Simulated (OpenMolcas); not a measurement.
# C2H6Cl2Si (dichlorodimethylsilane): a chain of runs, part 3 of 3

OpenMolcas 26.06.

### Step 6. The energy along one coordinate at MC-PDFT[tPBE](2,2)/ANO-RCC-VDZP (DKH2, RICD fitting) (run 5)

File step5.input:

```
* C2H6Cl2Si MC-PDFT
>>> COPY $CurrDir/step2.RasOrb $Project.RasOrb
>>> ForEach K in (1, 2, 3, 4, 5, 6, 7, 8, 9)

&GATEWAY
 COORD
 $CurrDir/point$K.xyz
 BASIS
 ANO-RCC-VDZP
 GROUP
 NoSym
 RICD

&SEWARD

&RASSCF
 FILEORB
 $Project.RasOrb
 SPIN
 1
 NACTEL
 2 0 0
 INACTIVE
 32
 RAS2
 2
 ORBLISTING
 Nothing
 ORBAPPEAR
 Compact

&MCPDFT
 KSDFT
 T:PBE
>>> EndDo
```

Command:

```console
$ export MOLCAS_MEM=1860
$ pymolcas step5.input > step5.log
```

The log of the run:

```text
--- Start Module: gateway ---

                                              &GATEWAY

                       available to each process: 1.9 GB of memory, 1 thread

++    Symmetry information:
      ---------------------

                    Character Table for C1

                             E
                    a        1  x, y, xy, Rz, z, xz, Ry, yz, Rx, I
--

++    Basis set information:
      ----------------------

      Basis set label: C.ANO-RCC...3S2P1D.

      Electronic valence basis set:
      ------------------
      Associated Effective Charge   6.000000 au
      Associated Actual Charge      6.000000 au
      Nuclear Model: Point charge

      Shell  nPrim  nBasis  Cartesian Spherical Contaminant
         s      14       3        X
         p       9       2        X
         d       4       1                 X

      Basis set label: SI.ANO-RCC...4S3P1D.

      Electronic valence basis set:
      ------------------
      Associated Effective Charge  14.000000 au
      Associated Actual Charge     14.000000 au
      Nuclear Model: Point charge

      Shell  nPrim  nBasis  Cartesian Spherical Contaminant
         s      17       4        X
         p      12       3        X
         d       5       1                 X

      Basis set label: C.ANO-RCC...3S2P1D.

      Electronic valence basis set:
      ------------------
      Associated Effective Charge   6.000000 au
      Associated Actual Charge      6.000000 au
      Nuclear Model: Point charge

      Shell  nPrim  nBasis  Cartesian Spherical Contaminant
         s      14       3        X
         p       9       2        X
         d       4       1                 X

      Basis set label: CL.ANO-RCC...4S3P1D.

      Electronic valence basis set:
      ------------------
      Associated Effective Charge  17.000000 au
      Associated Actual Charge     17.000000 au
      Nuclear Model: Point charge

      Shell  nPrim  nBasis  Cartesian Spherical Contaminant
         s      17       4        X
         p      12       3        X
         d       5       1                 X

      Basis set label: H.ANO-RCC...2S1P.

      Electronic valence basis set:
      ------------------
      Associated Effective Charge   1.000000 au
      Associated Actual Charge      1.000000 au
      Nuclear Model: Point charge

      Shell  nPrim  nBasis  Cartesian Spherical Contaminant
         s       8       2        X
         p       4       1        X
--

++    Molecular structure info:
      -------------------------

                    ************************************************
                    **** Cartesian Coordinates / bohr, angstrom ****
                    ************************************************

     Center  Label                x              y              z                     x              y              z
        1      C1              -2.742548       0.532890       1.274798             -1.451294       0.281993       0.674594
        2      SI2              0.137810       0.798302      -0.690555              0.072926       0.422443      -0.365426
        3      C3               2.716323      -1.383198       0.216003              1.437416      -0.731957       0.114304
[... 7 lines of this table left out ...]
       11      H11              2.082641      -3.342485       0.062482              1.102086      -1.768767       0.033064

                    ***************************************
                    *    InterNuclear Distances / bohr    *
                    ***************************************

               1 C1            2 SI2           3 C3            4 CL4           5 CL5           6 H6
    1 C1       0.000000
    2 SI2      3.497073        0.000000
    3 C3       5.881472        3.497072        0.000000
    4 CL4      6.003547        3.889290        6.003549        0.000000
[... 6 lines of this table left out ...]
   11 H11      6.306401        4.636329        2.064928        6.346707        7.833189        6.821707

               7 H7            8 H8            9 H9           10 H10          11 H11
    7 H7       0.000000
    8 H8       3.349741        0.000000
    9 H9       8.166660        6.906980        0.000000
   10 H10      9.188203        8.166203        3.349751        0.000000
   11 H11      8.166271        6.036727        3.356424        3.349737        0.000000

                    *******************************************
                    *    InterNuclear Distances / angstrom    *
                    *******************************************

               1 C1            2 SI2           3 C3            4 CL4           5 CL5           6 H6
    1 C1       0.000000
    2 SI2      1.850571        0.000000
    3 C3       3.112341        1.850571        0.000000
    4 CL4      3.176940        2.058124        3.176941        0.000000
[... 6 lines of this table left out ...]
   11 H11      3.337203        2.453440        1.092713        3.358533        4.145145        3.609892

               7 H7            8 H8            9 H9           10 H10          11 H11
    7 H7       0.000000
    8 H8       1.772606        0.000000
    9 H9       4.321611        3.655016        0.000000
   10 H10      4.862188        4.321368        1.772612        0.000000
   11 H11      4.321405        3.194498        1.776143        1.772605        0.000000

[... 156 lines left out ...]
      Convergence after 11 iterations
[... 12 lines left out ...]
      conf/sym  11     Coeff  Weight
[... 14 lines left out ...]
      RASSCF energy for state  1                  -1290.83520011
[... 42 lines left out ...]
      Dipole Moment (debye):
[... 128 lines left out ...]
      Wave function energy weight                0.00
[... 283 lines left out ...]
      Nuclear repulsion energy =  364.65288845
[... 90 lines left out ...]
      printout of CI-coefficients larger than  0.05 for root  1
[... 9 lines left out ...]
      *                                                    Final results                                                     *
[... 19 lines left out ...]
::    RASSCF root number  1 Total energy:  -1290.84637878
[... 102 lines left out ...]
      Spin density orbitals for root   1 are written to the SPDORB.1 file
[... 117 lines left out ...]
      Total MCPDFT energy for state   1                                 -1292.73616689
[... 302 lines left out ...]
      Convergence after 12 iterations
[... 12 lines left out ...]
      conf/sym  11     Coeff  Weight
[... 14 lines left out ...]
      RASSCF energy for state  1                  -1290.84213793
[... 42 lines left out ...]
      Dipole Moment (debye):
[... 128 lines left out ...]
      Wave function energy weight                0.00
[... 284 lines left out ...]
      Nuclear repulsion energy =  363.53800104
[... 90 lines left out ...]
      printout of CI-coefficients larger than  0.05 for root  1
[... 9 lines left out ...]
      *                                                    Final results                                                     *
[... 19 lines left out ...]
::    RASSCF root number  1 Total energy:  -1290.82234267
[... 102 lines left out ...]
      Spin density orbitals for root   1 are written to the SPDORB.1 file
[... 117 lines left out ...]
      Total MCPDFT energy for state   1                                 -1292.70975527
[... 301 lines left out ...]
      Convergence after 12 iterations
[... 12 lines left out ...]
      conf/sym  11     Coeff  Weight
[... 14 lines left out ...]
      RASSCF energy for state  1                  -1290.78869514
[... 42 lines left out ...]
      Dipole Moment (debye):
[... 128 lines left out ...]
      Wave function energy weight                0.00
[... 282 lines left out ...]
      Nuclear repulsion energy =  362.04161727
[... 90 lines left out ...]
      printout of CI-coefficients larger than  0.05 for root  1
[... 9 lines left out ...]
      *                                                    Final results                                                     *
[... 19 lines left out ...]
::    RASSCF root number  1 Total energy:  -1290.75002897
[... 102 lines left out ...]
      Spin density orbitals for root   1 are written to the SPDORB.1 file
[... 117 lines left out ...]
      Total MCPDFT energy for state   1                                 -1292.63025040
[... 299 lines left out ...]
      Convergence after 12 iterations
[... 12 lines left out ...]
      conf/sym  11     Coeff  Weight
[... 14 lines left out ...]
      RASSCF energy for state  1                  -1290.71716068
[... 42 lines left out ...]
      Dipole Moment (debye):
[... 128 lines left out ...]
      Wave function energy weight                0.00
[... 281 lines left out ...]
      Nuclear repulsion energy =  360.38133076
[... 90 lines left out ...]
      printout of CI-coefficients larger than  0.05 for root  1
[... 9 lines left out ...]
      *                                                    Final results                                                     *
[... 19 lines left out ...]
::    RASSCF root number  1 Total energy:  -1290.69448248
[... 102 lines left out ...]
      Spin density orbitals for root   1 are written to the SPDORB.1 file
[... 117 lines left out ...]
      Total MCPDFT energy for state   1                                 -1292.56215140
[... 299 lines left out ...]
      Convergence after  9 iterations
[... 12 lines left out ...]
      conf/sym  11     Coeff  Weight
[... 14 lines left out ...]
      RASSCF energy for state  1                  -1290.68470198
[... 42 lines left out ...]
      Dipole Moment (debye):
[... 45 lines left out ...]
      NBO located      0.998 non-bonded electrons on atom C1
      NBO located      0.954 non-bonded electrons on atom SI2
      NBO located      1.000 non-bonded electrons on atom SI2
      NBO located      1.000 non-bonded electrons on atom SI2
      NBO located      0.999 non-bonded electrons on atom SI2
      NBO located      0.998 non-bonded electrons on atom SI2
      NBO located      0.987 non-bonded electrons on atom C3
      NBO located      1.010 non-bonded electrons on atom CL4
      NBO located      0.998 non-bonded electrons on atom CL4
      NBO located      1.000 non-bonded electrons on atom CL4
      NBO located      1.000 non-bonded electrons on atom CL4
      NBO located      1.000 non-bonded electrons on atom CL4
      NBO located      1.000 non-bonded electrons on atom CL4
      NBO located      1.000 non-bonded electrons on atom CL4
      NBO located      0.987 non-bonded electrons on atom CL5
      NBO located      1.000 non-bonded electrons on atom CL5
      NBO located      1.000 non-bonded electrons on atom CL5
      NBO located      1.000 non-bonded electrons on atom CL5
      NBO located      1.000 non-bonded electrons on atom CL5
      NBO located      1.000 non-bonded electrons on atom CL5
      The remaining   14.874 electrons are to be considered as diffuse
--

--

      Average orbitals are written to the RASORB file
      Natural orbitals for root   1 are written to the RASORB.1 file
      Spin density orbitals for root   1 are written to the SPDORB.1 file

--- Stop Module: rasscf /rc=_RC_ALL_IS_WELL_ ---
--- Module rasscf spent 4 seconds ---

--- Start Module: mcpdft ---

                                              &MCPDFT

                       available to each process: 1.9 GB of memory, 1 thread

 ###############################################################################
 ###    WARNING: Deprecation warning: KSDF should be replaced                ###
 ###    with FUNC keyword                                                    ###
 ###############################################################################

++    Wave function specifications:
      -----------------------------

      Number of closed shell electrons          64
      Number of electrons in active shells       2
      Max number of holes in RAS1 space          0
      Max nr of electrons in RAS3 space          0
      Number of inactive orbitals               32
      Number of active orbitals                  2
      Number of secondary orbitals              78
      Spin quantum number                      0.0
      State symmetry                             1
      Number of CSFs                             3
      Number of RASSCF root(s) available         1
--

++    Orbital specifications:
      -----------------------

      Symmetry species                           1
                                                 a
      Frozen orbitals                            0
      Inactive orbitals                         32
      Active orbitals                            2
      RAS1 orbitals                              0
      RAS2 orbitals                              2
      RAS3 orbitals                              0
      Secondary orbitals                        78
      Deleted orbitals                           0
      Number of basis functions                112
--

++    MCPDFT specifications:
      ----------------------

      Cholesky decomposition                     On
      Type of calculation                        MC-PDFT
      On-Top Functional                          T:PBE
      Exchange scaling factor                    1.00
      Correlation scaling factor                 1.00
      Wave function energy weight                0.00
--

      Numerical integration parameters
      --------------------------------
      Radial quadrature type:                         MHL
      Size of radial grid:                            75
      Lebedev angular grid:                           29
      Angular grid pruned with the crowding factor:  3.00E+00
                                 and fading factor:  6.00E+00
      Screening threshold for integral computation:   1.00E-11
      Radial quadrature accuracy:                     1.00E-25
      Maximum batch size:                             128
      AO values are stored on disk

++    DFT functional specifications:
      ------------------------------
      Using Libxc version: 6.2.2
      Please cite the following reference:
      S. Lehtola, C. Steigemann, M. J.T. Oliveira, and M. A.L. Marques.,  SoftwareX 7, 1–5 (2018) doi:10.1016/j.softx.2017.11.002

      * Perdew, Burke & Ernzerhof
        - J. P. Perdew, K. Burke, and M. Ernzerhof.,  Phys. Rev. Lett. 77, 3865 (1996) doi:10.1103/PhysRevLett.77.3865
        - J. P. Perdew, K. Burke, and M. Ernzerhof.,  Phys. Rev. Lett. 78, 1396 (1997) doi:10.1103/PhysRevLett.78.1396
      * Perdew, Burke & Ernzerhof
        - J. P. Perdew, K. Burke, and M. Ernzerhof.,  Phys. Rev. Lett. 77, 3865 (1996) doi:10.1103/PhysRevLett.77.3865
        - J. P. Perdew, K. Burke, and M. Ernzerhof.,  Phys. Rev. Lett. 78, 1396 (1997) doi:10.1103/PhysRevLett.78.1396
--
   File JOBOLD not found -- use JOBIPH.
      The MO-coefficients are taken from the file:
      JOBIPH
 Reference MC-SCF energies taken from JOBIPH

++    MC-PDFT RESULTS, STATE 0001
      ---------------------------

      MCSCF reference energy                                            -1290.68470198

      Integrated total density:                                                 66.000
      Integrated alpha density before functional transformation:                33.000
      Integrated  beta density before functional transformation:                33.000
      Integrated alpha density  after functional transformation:                33.959
      Integrated  beta density  after functional transformation:                32.040
      Integrated alpha tau     before functional transformation:                 0.000
      Integrated  beta tau     before functional transformation:                 0.000
      Integrated alpha tau      after functional transformation:                 0.000
      Integrated  beta tau      after functional transformation:                 0.000
      NOTE:
      Densities after transformation are intermediate quantities
      and should not be interpreted as real spin densities

      Exchange energy scaling factor                                          1.000000
      Correlation energy scaling factor                                       1.000000

      Integrated alpha exchange energy                                      -44.328481
      Integrated beta  exchange energy                                      -43.583906
      Integrated  correlation   energy                                       -2.400986

      Nuclear Repulsion energy                                            359.32377098
      CASSCF contribution energy                                        -1202.23605708
      On-top energy                                                       -90.31337330

      Total MCPDFT energy for state   1                                 -1292.54943038
--

::    MCPDFT root number  1 Total energy:  -1292.54943038

--- Stop Module: mcpdft /rc=_RC_ALL_IS_WELL_ ---
--- Module mcpdft spent 2 seconds ---

>>> END FOREACH

.##################.
.# Happy landing! #.
.##################.

    Timing: Wall=108.67 User=102.08 System=4.90
```

It took 1.8 min on 1 thread of Arm Neoverse V2, shared host; peak memory 0.086 GiB.

The scan, from its lowest point:

| H6–C1 (Å) | energy (kJ/mol) |
| --- | --- |
| 0.983 | 27.0 |
| 1.093 | 0.0 |
| 1.202 | 13.4 |
| 1.366 | 69.3 |
| 1.584 | 164.7 |
| 1.858 | 278.1 |
| 2.185 | 380.5 |
| 2.623 | 456.9 |
| 3.278 | 490.3 |

### Step 7. What came out

This closing draws on all 3 parts.

| quantity | value |
| --- | --- |
| run 1, HF/ANO-RCC-MB: total energy | -1290.50956 Eh |
| run 1, HF/ANO-RCC-MB: dipole moment | 3.49 D |
| run 1, HF/ANO-RCC-MB: HOMO energy | -12.63 eV |
| run 1, HF/ANO-RCC-MB: LUMO energy | 4.12 eV |
| run 1, HF/ANO-RCC-MB: HOMO–LUMO gap | 16.75 eV |
| run 2, CASSCF(2,2)/ANO-RCC-VDZP: total energy | -1290.84637 Eh |
| run 2, CASSCF(2,2)/ANO-RCC-VDZP: dipole moment (CASSCF density) | 2.66 D |
| run 3, CASPT2(2,2)/ANO-RCC-VDZP: lowest energy of the scan | -1291.51109 Eh |
| run 4, SC-NEVPT2(2,2)/ANO-RCC-VDZP: lowest energy of the scan | -1291.50820 Eh |
| run 5, MC-PDFT[tPBE](2,2)/ANO-RCC-VDZP: lowest energy of the scan | -1292.73617 Eh |

What this shows: Mulliken charges (run 1, HF/ANO-RCC-MB) run from -0.74 on C1 to +1.14 on Si2. Mulliken charges (run 2, CASSCF(2,2)/ANO-RCC-VDZP) run from -0.34 on Cl4 to +1.02 on Si2; they depend strongly on the basis.
